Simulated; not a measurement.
# An interface of In on GaAs, part 2 of 4

This session takes GaAs and sets out to strain In to the base's plane, then build the interface, and read its line-up and energy.

DFT LDA, scalar-relativistic, plane waves, PAW. The steps go on from the part before.

## (4) Changed: starting moments, xc_grid 2, spin_polarized true

Contents of input.yaml:

```yaml
crystal:
  lattice:
    - [6.8625693116, -8.20051e-05, -0.0443879227]
    - [-3.4313556743, 5.9432841117, 0.0002342672]
    - [1.699652635, 0.9810724421, 2.4468189683]
  atoms:
    - { symbol: In, position: [0.5, 0.5, 0.0], spin: -1.0 }
    - { symbol: In, position: [0.0, 0.5, 0.0], spin: -0.5 }
    - { symbol: In, position: [0.5, 0.0, 0.0], spin: -4.0 }
    - { symbol: In, position: [0.0, 0.0, 0.0], spin: 4.0 }
basis:
  ecutwfc: 420
  xc_grid: 2
kpoints:
  mp_grid: { grid: [6, 6, 14] }
hamiltonian:
  xc: lda
scf:
  occupations: { method: gaussian, width: 0.1 }
output:
  forces: true
  eigenvalues: true
  stress: true
magnetization:
  spin_polarized: true
```

On the command line:

```sh
dft run input.yaml --threads 8 --pin off --max-ram 20480MiB --backend cpu --events-out ev --progress --plain --runs-dir out
```

Output, shortened:

```text
Warning: RAYON_NUM_THREADS=8 ignored (pool sized by the plan → 8); use --threads N
[...]
Pseudopotentials: kind: paw
Pseudopotential: In, paw, valence charge 13, recommended cutoff 420 eV (normal), In.paw
Functional definition: SPW92
[...]
Crystal: 4 atoms, lattice volume = 100.392 Å³
Basis set: ecut = 420 eV, 1973 PW (Γ), exchange–correlation on 96×96×48 points (8 copies of the dense FFT grid, shifted against one another)
Bands: 37, of which v1, the nominal top of the filled ones, is band 26 counted from 1 (25 counted from 0)
Symmetry: 2 space group operations
[...]
WARN: the starting moments were not kept: the SCF closed with an absolute magnetisation of 1.9e-6 μB, where they sum to 9.5 μB in size (4 sites). That is at most 0.1 of that sum. Measured as dr2_m measures the in/out step, that magnetisation stands 1.3e-13 eV from none, at or under the [...]
Free energy (F): -21828.614282 eV
[...]
E sigma→0 (E₀):  -21828.610123 eV
Entropy (-TS):   -0.008318 eV (-2.080 meV/atom)
Fermi energy:    10.509114 eV
[...]
--- Forces (eV/Å), atoms counted from 1 ---
  atom   1  In     0.00000000     0.00000000     0.00000000
  atom   2  In     0.00000000     0.00000000     0.00000000
  atom   3  In     0.00000000     0.00000000     0.00000000
  atom   4  In     0.00000000     0.00000000     0.00000000
[...]
--- Stress (GPa, compression-positive) ---
       -0.717568       0.108448      -0.008315
        0.108448      -0.844262      -0.004497
       -0.008315      -0.004497      -0.041644
  P = ⅓ Tr σ = -0.5345 GPa (-5.345 kbar)
--- Band table (eV; the first three rows and the last of 512) ---
[...]
```

It took 24 s on 8 threads of Arm Neoverse V2, shared host; peak memory 1.5 GiB.

```csv
run,ending,energy change,pressure (GPa),gap (eV),force (eV/Å),cycles,time
step 3,converged,0,-0.5,0.00,0.00,-,33 s
variant,converged,0.0 meV/atom,-0.5,0.00,0.00,12,24 s
```

With the changed spin polarisation and numerical grids the energy stays within 0.5 meV/atom: no moment survives, so both runs end on the same non-magnetic state.

The pressure that remains comes from the held plane.

## (5) Single point of the strained film

Contents of input.yaml:

```yaml
crystal:
  lattice:
    - [6.8625693116, -8.20051e-05, -0.0443879227]
    - [-3.4313556743, 5.9432841117, 0.0002342672]
    - [1.699652635, 0.9810724421, 2.4468189683]
  atoms:
    - { symbol: In, position: [0.5, 0.5, 0.0] }
    - { symbol: In, position: [0.0, 0.5, 0.0] }
    - { symbol: In, position: [0.5, 0.0, 0.0] }
    - { symbol: In, position: [0.0, 0.0, 0.0] }
basis:
  ecutwfc: 420
kpoints:
  mp_grid: { grid: [6, 6, 14] }
hamiltonian:
  xc: lda
scf:
  occupations: { method: gaussian, width: 0.1 }
output:
  forces: true
  stress: true
  eigenvalues: true
```

On the command line:

```sh
dft run input.yaml --threads 8 --pin off --max-ram 20480MiB --backend cpu --events-out ev --progress --plain --runs-dir out
```

Output, shortened:

```text
[...]
SCF converged after 6 iterations
Free energy (F): -21828.614282 eV
[...]
E sigma→0 (E₀):  -21828.610123 eV
Entropy (-TS):   -0.008318 eV (-2.080 meV/atom)
Fermi energy:    10.509111 eV
[...]
--- Forces (eV/Å), atoms counted from 1 ---
  atom   1  In    -0.00000000     0.00000000     0.00000000
  atom   2  In     0.00000000     0.00000000     0.00000000
  atom   3  In    -0.00000000    -0.00000000     0.00000000
  atom   4  In     0.00000000     0.00000000     0.00000000
[...]
--- Stress (GPa, compression-positive) ---
       -0.717565       0.108442      -0.008317
        0.108442      -0.844258      -0.004500
       -0.008317      -0.004500      -0.041694
  P = ⅓ Tr σ = -0.5345 GPa (-5.345 kbar)
--- Band table (eV; the first three rows and the last of 256) ---
[...]
```

It took 5.2 s on 8 threads of Arm Neoverse V2, shared host; peak memory 0.89 GiB.

## (6) The interface cell

12 atoms of In (101) lie on 18 atoms of GaAs (111), repeated as a superlattice. The planes that meet are Ga and In at one interface, As and In at the other. The film is shifted by (0, 0) of the plane's vectors.

The stack as built. Its planes from the bottom up:

```csv
plane,atoms per cell,height over the lowest (Å)
1,As3,0.00
2,Ga3,0.81
3,As3,3.24
4,Ga3,4.04
5,As3,6.47
6,Ga3,7.28
7,In4,9.98
8,In4,12.44
9,In4,14.90
```

(Continued in part 3 of 4.)
